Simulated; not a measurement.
# NaNiO2 (C2/m): probes of nuclei, edges and cores

Aim: for NaNiO2 (C2/m) in the cell below, make these runs: field gradients and densities at the nuclei; the cell as listed in the source, atoms relaxed; band edges over the zone; levels beside the band edges.

Computed with an electronic-structure code (DFT r²SCAN, scalar-relativistic, plane waves, PAW, unless a step's input says otherwise).

## 1. The system as given

Symmetry: C2/m, No. 12, monoclinic system. The conventional cell has a = 5.335 Å, b = 2.823 Å, c = 5.553 Å, α = 90.00°, β = 110.86°, γ = 90.00°. Around Na (site symmetry 2/m) lie 6 O at 2.31 to 2.35 Å. Around Ni (site symmetry 2/m) lie 6 O at 1.90 to 2.17 Å. O (site symmetry m) has 3 Ni at 1.90 to 2.17 Å and 3 Na at 2.31 to 2.35 Å as nearest neighbours.

Structure file:

```
CELL_PARAMETERS angstrom
-2.66767 1.41135 0.00458
-2.66767 -1.41135 0.00458
1.39879 0.00000 10.37533
ATOMIC_POSITIONS crystal
Na 0.75000 0.75000 0.25000
Ni 0.00000 0.00000 0.00000
O 0.11522 0.11522 0.40179
O 0.38478 0.38478 0.09821
Na 0.25000 0.25000 0.75000
Ni 0.50000 0.50000 0.50000
O 0.61522 0.61522 0.90179
O 0.88478 0.88478 0.59821
```

An earlier run at r²SCAN left this cell at 9.768 Å³/atom and 0.01 GPa (14×14×4 mesh). The large moments point both ways and cancel.

## 2. Field gradients and densities at the nuclei

input.yaml reads:

```yaml
crystal:
  lattice:
    - [-2.6676707098, 1.4113509551, 0.0045805407]
    - [-2.6676707098, -1.4113509551, 0.0045805407]
    - [1.3987859186, 0.0, 10.375333922]
  atoms:
    - { symbol: Na, position: [-0.2500000004, -0.2500000004, 0.2499999992] }
    - { symbol: Ni, position: [0.0, 0.0, 0.0], spin: 0.92 }
    - { symbol: O, position: [0.1152163753, 0.1152163753, 0.4017931544] }
    - { symbol: O, position: [-0.6152163755, -0.6152163755, 0.0982068444] }
    - { symbol: Na, position: [0.2500000004, 0.2500000004, 0.7500000008] }
    - { symbol: Ni, position: [0.5, 0.5, 0.5], spin: -0.92 }
    - { symbol: O, position: [0.6152163755, 0.6152163755, 0.9017931556] }
    - { symbol: O, position: [-0.1152163753, -0.1152163753, 0.5982068456] }
basis:
  ecutwfc: 500
  ecutrho_ratio: 4
kpoints:
  mp_grid: { grid: [14, 14, 4] }
hamiltonian:
  xc: r2scan
scf:
  occupations: { method: gaussian, width: 0.05 }
output:
  forces: true
  stress: true
  eigenvalues: true
  populations: true
  efg:
    contact_densities: true
    quadrupole_moments_barn: { O: -0.02558, Na: 0.104, Ni: 0.162 }
magnetization:
  spin_polarized: true
checkpoint:
  read: start.run
  write: ck
  compress: false
  write_wavefunctions: false
  write_every: 100000
```

It reads its starting density from start.run, saved by an earlier run on this cell.

Run with:

```
> dft run input.yaml --threads 8 --pin off --max-ram 22528MiB --backend cpu --events-out ev --progress --plain --runs-dir out
```

Standard output:

```text
Warning: RAYON_NUM_THREADS=8 ignored (pool sized by the plan → 8); use --threads N
Engine: dft, x86_64-unknown-linux-gnu
Pseudopotentials: kind: paw
Pseudopotential: Na, paw, valence charge 9, recommended cutoff 500 eV (meta_gga), Na.paw
Pseudopotential: Ni, paw, valence charge 18, recommended cutoff 500 eV (meta_gga), Ni.paw
Pseudopotential: O, paw, valence charge 6, recommended cutoff 500 eV (meta_gga), O.paw
Functional definition: r2SCAN
  parameter k0 = 0.174
  parameter k1 = 0.065
  parameter a1 = 4.9479
  exchange = r2scan_x(k0 = k0, k1 = k1, a1 = a1)
  correlation = r2scan_c
Crystal: 8 atoms, lattice volume = 78.145 Å³
Basis set: ecut = 500 eV, 1979 PW (Γ), exchange–correlation on 96×96×320 points (64 copies of the dense FFT grid, shifted against one another)
Bands: 48, of which v1, the nominal top of the filled ones, is band 39 counted from 1 (38 counted from 0)
Symmetry: 4 space group operations
Space group: C2/m (ITA 12), of the structure as read, at distance tolerance 4.3e-5 Å
Magnetic group: BNS 12.63 (UNI 70), of the structure as read, at distance tolerance 4.3e-5 Å
k-points: 219 of 784
Non-local potential: Na, projectors of the file, l = 0: 3, l = 1: 2, l = 2: 1
Non-local potential: Ni, projectors of the file, l = 0: 3, l = 1: 2, l = 2: 3, l = 3: 1
Non-local potential: O, projectors of the file, l = 0: 2, l = 1: 2, l = 2: 1
PAW form: soft (Blöchl's): semilocal exchange-correlation on the pseudo side does not see the compensation charge
PAW frozen core: Na, regenerated for the run's functional (the file was generated under x = pbe(κ = 0.804, μ = 0.2195149727645171), c = pbe(β = 0.06672455060314922))
PAW frozen core: Ni, regenerated for the run's functional (the file was generated under x = pbe(κ = 0.804, μ = 0.2195149727645171), c = pbe(β = 0.06672455060314922))
PAW frozen core: O, regenerated for the run's functional (the file was generated under x = pbe(κ = 0.804, μ = 0.2195149727645171), c = pbe(β = 0.06672455060314922))
PAW one-centre angular grid: Na, 302 points (default); XC on 339 of its mesh's 2595 points in the sphere
PAW one-centre angular grid: Ni, 590 points (default); XC on 160 Gauss nodes
PAW one-centre angular grid: O, 302 points (default); XC on 160 Gauss nodes
Initial density: read from a saved state, or passed on in memory by an earlier SCF of this step, an earlier step, the calling program or the single point that the run made first
Stability of the state it starts from, as read at its close in the collinear treatment: not read, because the mixer in use, unlike msr1, does not test its closes by its own steps (another_mixer); its run was given moments
Starting moments: Σ|m| = 1.84 μB on 2 of 8 sites; this step starts from the density that it was given
Initial wavefunctions: pseudopotential atomic-orbital guess
Functional: x = r2scan, c = r2scan; τ floored in thin density (d = 2e-4 eV/Å³)
the translation (0.5, 0.5, 0.5) carries every atom to within crystal.symmetry.tolerance of an atom of its element with the starting moment reversed, but both spin channels are solved: the run starts from a saved state that isn't shown to keep it, or this solve from the single point that its walk made first
iter 1 solved again at ethr=1.06e-7 eV; its pass at ethr=3.10e-3 eV (dr2=8.28e-5 eV) is discarded
SCF iter   1: F=—  HF=-16942.967096 eV  |F-HF|=—  |Δ(HF+E_count)|=         —  Δρ=4.13e-7 (↑4.13e-7 ↓4.12e-7)  dr2=1.83e-10  dr2_τ=2.46e-11  dr2_m=2.35e-11  M=0.000 μB ∫|m|=2.178 μB  β_m=0.30  ethr=1.06e-7  ⟨swp⟩=3.1  Hψ=132733  notcnv=0
eigensolver tolerance schedule: the retry pair's looser diagonalisation over-reported the residual by 451361.87 of it (diagonalisation noise at an unbounded share of the residual, at the tolerance the schedule requests for it); recorded, not acted on — ethr = c·dr2/N_el stays at c = 1.0e-1
preconditioner: auto → Resta (q_TF=auto, 2.727 Å⁻¹)  ε∞=4.6  [insulator: Δε(μ)=0.392 eV  Ē_g=16.811 eV  σ=0.050 eV  W_gap=1.00  n_scr=28 (ndim 8)  ℏωp=32.0 eV  f_vac=0.066  D(μ)=0.00/eV (n_scr^D=0)  ε∞_Penn≈4.6]
spin=Collinear: Resta preconditioning applied to the charge; magnetization (m = ρ↑ − ρ↓) channel mixes plain (no charge-response kernel on spin).
SCF iter   2: F=-16942.967096 eV  HF=-16942.967096 eV  |F-HF|=5.09e-11  |Δ(HF+E_count)|=   7.06e-8  Δρ=2.43e-7 (↑2.43e-7 ↓2.40e-7)  dr2=1.02e-10  dr2_τ=1.81e-11  dr2_m=1.12e-11  M=0.000 μB ∫|m|=2.178 μB  ethr=1.00e-12  ⟨swp⟩=7.5  Hψ=86901  notcnv=0
SCF 1 converged in 2 iterations: F = -16942.967096 eV  dr2 = 1.02e-10
this state was not tested for a lower state beside it, because the mixer in use, unlike msr1, does not test its closes by its own steps (another_mixer; see scf.mixing.algorithm and scf.lower_state_search)
SCF converged after 2 iterations
Magnetization: 0.0000 μB (39.0000 up, 39.0000 down)
Absolute magnetization: 2.1867 μB (∫|ρ↑−ρ↓|, with the PAW one-centre terms)
Spin contamination: 1.0376 ħ² per cell (⟨S²⟩ above its minimum at these occupations)
Per-site moments (μB) at R_I (Å): [(1.7476425901787078e-10, 0.9528601915271278), (0.8324969331640756, 0.7819693977677529), (-0.06324325185836203, 0.7819694006258542), (0.0632432590855641, 0.7819693977677531), (1.7476439785378856e-10, 0.9528601915271279), (-0.8324969494574386, 0.7819694006258542), (0.06324325908556423, 0.7819693977677529), (-0.06324325185836181, 0.7819694006258543)]
Free energy (F): -16942.967096 eV
Harris-Foulkes:  -16942.967096 eV  (|F-HF|=5.09e-11)
Internal energy: -16942.967096 eV  (E = F + TS)
E sigma→0 (E₀):  -16942.967096 eV
Fermi energy:    9.826780 eV
--- Per-component energies (eV) ---
  E_band       = -1258.364218
  E_kinetic    = 1499.764111
  E_local      = -12477.352863  (includes V_loc(G=0)·N_el)
  E_nonlocal   = 1696.630213
  E_hartree    = 5041.798696
  E_xc         = -524.968861
  E_vxc        = -765.517635  (∫ρ·V_xc dr)
  E_paw        = -4451.377025  (= ΣΔE_a)
  E_vpaw       = -1348.419548  (= ΣTr[D̂ρ^β])
  E_aug_tail   = 0.004792  (compensation charges beyond the density's cutoff)
  E_vtau       = 52.928711  (kinetic-family band-sum trace: ∫τ·v_τ [+ j·A + Jᵃ·Aᵃ] dr)
  E_ewald      = -7726.685724
  E_core_change = -0.780435  (= ΣΔE_core)
  E_smearing   = -0.000000  (= −TS)
  E_closure    = -0.000000  (closes the sum)
  Σ components = -16942.967096   (vs F -16942.967096, Δ=0.00e0)
--- Forces (eV/Å), atoms counted from 1 ---
  atom   1  Na     0.00000004     0.00000000     0.00000006
  atom   2  Ni    -0.00000000     0.00000000    -0.00000000
  atom   3  O     -0.00132500     0.00000000    -0.00051914
  atom   4  O      0.00132508    -0.00000000     0.00051947
  atom   5  Na    -0.00000004    -0.00000000    -0.00000006
  atom   6  Ni    -0.00000000     0.00000000    -0.00000000
  atom   7  O     -0.00132508     0.00000000    -0.00051947
  atom   8  O      0.00132500    -0.00000000     0.00051914
  max |Σ_I F_I| component: 2.17e-19 eV/Å
--- Stress (GPa, compression-positive) ---
        0.000485       0.000000       0.007264
        0.000000       0.017427      -0.000000
        0.007176      -0.000000       0.010020
  P = ⅓ Tr σ = 0.0093 GPa (0.093 kbar)
--- PAW observables at the nuclei: V_zz in 10²¹ V/m², potentials from the cell's mean, atoms counted from 1 ---
  atom   1  Na V_zz =    -1.352807   η = 0.6161   by run symmetry: allowed   C_q = -3.4019 MHz
            electrostatic potential = -982.898158 V   contact ρ = 5893.386383 e/Å³   contact ρ_s (e/Å³): all electrons +0.000000, valence -0.000000
  atom   2  Ni V_zz =    -5.567525   η = 0.2644   by run symmetry: allowed   C_q = -21.8088 MHz
            electrostatic potential = -3566.708396 V   contact ρ = 130275.808817 e/Å³   contact ρ_s (e/Å³): all electrons -0.054725, valence +2.755232
  atom   3  O  V_zz =    -5.988215   η = 0.2825   by run symmetry: allowed   C_q = +3.7038 MHz
            electrostatic potential = -623.863838 V   contact ρ = 2152.537030 e/Å³   contact ρ_s (e/Å³): all electrons -0.772395, valence -0.878668
  atom   4  O  V_zz =    -5.988216   η = 0.2825   by run symmetry: allowed   C_q = +3.7038 MHz
            electrostatic potential = -623.863837 V   contact ρ = 2152.537030 e/Å³   contact ρ_s (e/Å³): all electrons +0.772395, valence +0.878668
  atom   5  Na V_zz =    -1.352807   η = 0.6161   by run symmetry: allowed   C_q = -3.4019 MHz
            electrostatic potential = -982.898158 V   contact ρ = 5893.386383 e/Å³   contact ρ_s (e/Å³): all electrons +0.000000, valence -0.000000
  atom   6  Ni V_zz =    -5.567526   η = 0.2644   by run symmetry: allowed   C_q = -21.8088 MHz
            electrostatic potential = -3566.708393 V   contact ρ = 130275.808818 e/Å³   contact ρ_s (e/Å³): all electrons +0.054726, valence -2.755232
  atom   7  O  V_zz =    -5.988216   η = 0.2825   by run symmetry: allowed   C_q = +3.7038 MHz
            electrostatic potential = -623.863837 V   contact ρ = 2152.537030 e/Å³   contact ρ_s (e/Å³): all electrons +0.772395, valence +0.878668
  atom   8  O  V_zz =    -5.988215   η = 0.2825   by run symmetry: allowed   C_q = +3.7038 MHz
            electrostatic potential = -623.863838 V   contact ρ = 2152.537030 e/Å³   contact ρ_s (e/Å³): all electrons -0.772395, valence -0.878668
--- Band table (eV; the first three rows and the last of 438) ---
  k-point 0 ↑: bands = ["-98.9853", "-97.3774", "-57.8982", "-57.8859", "-57.7784", "-56.6736", "-56.6649", "-55.6099", "-43.3207", "-43.3207", "-13.8861", "-13.8445", "-13.6626", "-13.6626", "-13.6527", "-13.6526", "-10.7690", "-10.4674", "-9.3469", "-9.0334", "3.0251", "3.6515", "3.9705", "4.0576", "4.6405", "5.0382", "6.2692", "6.5203", "7.0135", "7.4030", "7.4889", "7.5459", "7.6234", "7.6676", "7.7346", "7.9372", "7.9937", "8.4575", "9.6301", "10.9708", "11.5488", "11.9076", "14.1986", "16.1824", "16.7896", "18.0372", "19.7038", "20.3627"]
  k-point 1 ↑: bands = ["-98.9853", "-97.3774", "-57.8982", "-57.8859", "-57.7784", "-56.6736", "-56.6650", "-55.6099", "-43.3207", "-43.3207", "-13.8802", "-13.8508", "-13.6626", "-13.6626", "-13.6527", "-13.6526", "-10.7377", "-10.5115", "-9.3028", "-9.0647", "3.0922", "3.5578", "3.9706", "4.0446", "4.6404", "5.0361", "6.4278", "6.5401", "7.0134", "7.2925", "7.4029", "7.5522", "7.6170", "7.6647", "7.7509", "7.9373", "8.0166", "8.4665", "9.6310", "10.9712", "11.5503", "11.9072", "14.3920", "15.6309", "17.2622", "17.9735", "19.7721", "20.2434"]
  k-point 2 ↑: bands = ["-98.9853", "-97.3774", "-57.8982", "-57.8859", "-57.7784", "-56.6736", "-56.6650", "-55.6099", "-43.3207", "-43.3207", "-13.8663", "-13.8650", "-13.6626", "-13.6626", "-13.6526", "-13.6526", "-10.6874", "-10.5740", "-9.2420", "-9.1131", "3.2069", "3.4154", "3.9706", "4.0352", "4.6403", "5.0345", "6.4987", "6.8293", "6.9266", "7.0134", "7.4029", "7.5602", "7.6090", "7.6653", "7.7572", "7.9359", "8.0332", "8.4749", "9.6318", "10.9716", "11.5517", "11.9069", "14.8516", "14.9857", "17.7280", "17.7455", "19.9516", "20.0119"]
  k-point 218 ↓: bands = ["-98.9840", "-97.3761", "-57.9024", "-57.9017", "-57.7769", "-56.6781", "-56.6687", "-55.6225", "-43.3001", "-43.3001", "-13.9541", "-13.9539", "-13.7096", "-13.7096", "-13.6908", "-13.6908", "-9.6306", "-9.4776", "-9.3212", "-9.1983", "2.7438", "2.8963", "3.9744", "4.1655", "4.2144", "4.7209", "4.8472", "5.4685", "6.6533", "6.6729", "6.7015", "6.7629", "6.8106", "7.3345", "7.7136", "7.7267", "7.9074", "8.3504", "9.1438", "10.8981", "11.4004", "11.8437", "18.2387", "18.2459", "19.6374", "19.6719", "20.7346", "20.8149"]
--- Löwdin populations: 8 sites ---
  site symbol       q [e]    m [muB]
     0     Na      8.2508     0.0000
     1     Ni     16.7338     0.8256
     2      O      6.9312    -0.0847
     3      O      6.9312     0.0847
     4     Na      8.2508     0.0000
     5     Ni     16.7338    -0.8256
     6      O      6.9312     0.0847
     7      O      6.9312    -0.0847
  spilling = 0.003919 (of n_electrons = 78.000000)
```

It took 7.5 s on 8 threads of AMD EPYC 9R45 (Zen 5), shared host; peak memory 1.8 GiB.

Read off: volume 9.768 Å³/atom, pressure 0.01 GPa, mesh gap 0.39 eV, moments in the atoms' spheres Ni 0.83, -0.83; O -0.06, 0.06 μB.

```tsv
site	Vzz (10²¹ V/m²)	η	isotope	CQ (MHz)
Na1	-1.353	0.62	23Na	-3.40
Ni2	-5.568	0.26	61Ni	-21.81
O3	-5.988	0.28	17O	3.70
O4	-5.988	0.28	17O	3.70
Na5	-1.353	0.62	23Na	-3.40
Ni6	-5.568	0.26	61Ni	-21.81
O7	-5.988	0.28	17O	3.70
O8	-5.988	0.28	17O	3.70
```

(Continued in part 2 of 3.)
